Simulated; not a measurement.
I need a short molecular-dynamics run of CsH, space group Fm-3m. Use the program, Python API. Level of theory: PBE, PAW, cutoff 381 eV, 2×2×2 k-points, fixed occupations.

```
Cs H
1.0
     0.00000    3.18800    3.18800
     3.18800    0.00000    3.18800
     3.18800    3.18800    0.00000
Cs H
1 1
Direct
  0.00000 0.00000 0.00000
  0.50000 0.50000 0.50000
```

`csh.py`:
```python
"""Short molecular dynamics of CsH."""

import dft as az
import numpy as np

cell = (
    az.Lattice.fcc(6.376)
    .space_group(225)
    .atom("Cs", [0.0, 0.0, 0.0])
    .atom("H", [0.5, 0.0, 0.0])
    .primitive()
)

# a coarse mesh keeps each step cheap
base = (
    cell.supercell(2, 2, 1).calculation()
    .initial_density(normalization="atom")
    .scf(tolerance=1e-06)
    .functional("pbe")
    .basis(28 * az.Ry, density_ratio=8)
    .mixing("anderson", ndim=8, beta=0.6)
    .occupations("fixed")  # no smearing
    .kpoints(2)  # the mesh must be finer for metals
    .accuracy("low")  # preset for grids and thresholds
    .md("nvt_nose_hoover", timestep=1.0, steps=25, temperature=300, initial_velocities="maxwell_boltzmann", seed=89)
)
steps = []


def collect(event):
    if event["event"] == "md_step":
        steps.append(event["data"])


result = base.session().plan().execute(on_event=collect)
summary = result.report

for s in steps[::1]:
    print("%3d %7.1f fs  total %.4f eV  T %6.1f K" % (s["step"], s["time_fs"], s["lagrangian_ev"] + s["e_kin_ev"], s["temperature_k"]))

temperature = np.array([s["temperature_k"] for s in steps])
print(f"mean temperature of the second half {temperature[len(steps) // 2 :].mean():.1f} K")

print("last positions (A) and velocities (A/fs)")
for site, xyz, vel in zip(result.lattice.sites, steps[-1]["positions_ang"], steps[-1]["velocities_ang_fs"]):
    print(f"{site.symbol:2s}", " ".join(f"{v:8.4f}" for v in xyz), " ", " ".join(f"{v:9.5f}" for v in vel))

kept = np.array([s["conserved_ev"] for s in steps], float)
print(f"conserved energy drifts by {1000 * (kept[-1] - kept[0]) / len(result.lattice.sites):+.3f} meV/atom")

with open("trajectory.xyz", "w") as handle:
    for s in steps[::5]:
        handle.write(f"{len(s['positions_ang'])}\nt = {s['time_fs']} fs\n")
        for site, xyz in zip(result.lattice.sites, s["positions_ang"]):
            handle.write("{} {:.4f} {:.4f} {:.4f}\n".format(site.symbol, *xyz))
```

```console
$ python csh.py
DeckWarning: md: disabling space-group detection — thermal motion breaks the input geometry's symmetry, so no spatial operation reduces the k-mesh or symmetrises the density; time reversal is kept, [...]
DeckWarning: basis.ecutwfc = 380.959407443832 eV is below the records' recommended 420 eV, and the density's cutoff is lower with it unless basis.ecutrho_ratio is high enough to keep the records' density cutoff: compare with a run at a higher cutoff
DeckWarning: scf.convergence.dr2_threshold = 1e-6 eV is looser than this run's default, which is 1e-7 eV or tighter. The error in the forces grows as the threshold's square root, so leave the key out unless less accurate forces are enough
  0     0.0 fs  total -22747.5116 eV  T  300.0 K
  1     1.0 fs  total -22747.5116 eV  T  298.9 K
  2     2.0 fs  total -22747.5116 eV  T  295.7 K
  3     3.0 fs  total -22747.5116 eV  T  290.5 K
  4     4.0 fs  total -22747.5116 eV  T  283.4 K
  5     5.0 fs  total -22747.5116 eV  T  274.7 K
  6     6.0 fs  total -22747.5116 eV  T  264.7 K
  7     7.0 fs  total -22747.5116 eV  T  253.6 K
  8     8.0 fs  total -22747.5115 eV  T  241.8 K
  9     9.0 fs  total -22747.5115 eV  T  229.7 K
 10    10.0 fs  total -22747.5115 eV  T  217.6 K
 11    11.0 fs  total -22747.5114 eV  T  206.0 K
 12    12.0 fs  total -22747.5113 eV  T  195.2 K
 13    13.0 fs  total -22747.5112 eV  T  185.4 K
 14    14.0 fs  total -22747.5111 eV  T  177.1 K
 15    15.0 fs  total -22747.5110 eV  T  170.4 K
 16    16.0 fs  total -22747.5109 eV  T  165.5 K
 17    17.0 fs  total -22747.5108 eV  T  162.5 K
 18    18.0 fs  total -22747.5107 eV  T  161.5 K
 19    19.0 fs  total -22747.5106 eV  T  162.4 K
 20    20.0 fs  total -22747.5105 eV  T  165.1 K
 21    21.0 fs  total -22747.5103 eV  T  169.5 K
 22    22.0 fs  total -22747.5101 eV  T  175.4 K
 23    23.0 fs  total -22747.5100 eV  T  182.5 K
 24    24.0 fs  total -22747.5097 eV  T  190.6 K
 25    25.0 fs  total -22747.5095 eV  T  199.4 K
mean temperature of the second half 174.4 K
last positions (A) and velocities (A/fs)
Cs  -0.0092  -0.0208   0.0538    -0.00025  -0.00081   0.00213
H    3.1497   3.3470   3.2690     0.01006  -0.00767  -0.00781
Cs   3.1698  -0.0389   3.1671    -0.00071  -0.00154  -0.00086
H    6.6854   3.2805   6.1135    -0.01598  -0.00178   0.00770
Cs   0.0312   3.1836   3.2019     0.00126  -0.00010   0.00055
H    3.2182   6.2763   6.4031     0.01087   0.00715  -0.00308
Cs   3.1808   3.2501   6.3307    -0.00027   0.00244  -0.00179
H    6.5205   6.4800   9.5138    -0.00952   0.00336  -0.00087
conserved energy drifts by +0.010 meV/atom
```
(Warnings from the package without file and line, shortened.)

File `trajectory.xyz` afterwards:
```text
8
t = 0.0 fs
Cs 0.0000 0.0000 0.0000
H 3.1880 3.1880 3.1880
Cs 3.1880 0.0000 3.1880
H 6.3760 3.1880 6.3760
Cs 0.0000 3.1880 3.1880
H 3.1880 6.3760 6.3760
Cs 3.1880 3.1880 6.3760
H 6.3760 6.3760 9.5640
8
t = 5.0 fs
Cs -0.0022 -0.0042 0.0108
H 3.1362 3.2682 3.2358
Cs 3.1843 -0.0078 3.1839
H 6.5282 3.2222 6.2723
Cs 0.0062 3.1869 3.1908
H 3.1559 6.3262 6.3898
Cs 3.1865 3.2005 6.3669
H 6.4598 6.3896 9.5530
8
t = 10.0 fs
Cs -0.0043 -0.0084 0.0216
H 3.0996 3.3325 3.2747
Cs 3.1806 -0.0156 3.1797
H 6.6534 3.2514 6.1836
Cs 0.0124 3.1859 3.1936
H 3.1372 6.2842 6.4021
Cs 3.1851 3.2130 6.3578
H 6.5251 6.4074 9.5417
8
t = 15.0 fs
Cs -0.0062 -0.0126 0.0324
H 3.0891 3.3691 3.2966
Cs 3.1770 -0.0234 3.1756
H 6.7280 3.2723 6.1221
Cs 0.0186 3.1849 3.1964
H 3.1411 6.2579 6.4108
Cs 3.1836 3.2255 6.3487
H 6.5587 6.4311 9.5305
8
t = 20.0 fs
Cs -0.0078 -0.0167 0.0431
H 3.1076 3.3731 3.2956
Cs 3.1734 -0.0312 3.1714
H 6.7382 3.2826 6.0969
Cs 0.0249 3.1842 3.1992
H 3.1699 6.2539 6.4123
Cs 3.1822 3.2379 6.3397
H 6.5557 6.4578 9.5205
8
t = 25.0 fs
Cs -0.0092 -0.0208 0.0538
H 3.1497 3.3470 3.2690
Cs 3.1698 -0.0389 3.1671
H 6.6854 3.2805 6.1135
Cs 0.0312 3.1836 3.2019
H 3.2182 6.2763 6.4031
Cs 3.1808 3.2501 6.3307
H 6.5205 6.4800 9.5138
```

These settings explore the input space; cutoff and mesh may be short of convergence. The cutoff lies under the one recommended for these potentials. The k-point mesh is coarse, and energy and stress weren't tested for convergence. The structure is a deposited one; some such entries were measured under pressure or heat, so a shift against it needn't be the functional's error alone. A small cell, a coarse mesh and a very short run: it shows the set-up and gives no equilibrium averages. The whole script took 54 s on 1 thread of Arm Neoverse V2, on a shared host, peak memory 0.75 GiB.

(Lines on the test bed's own set-up are left out of the output.)
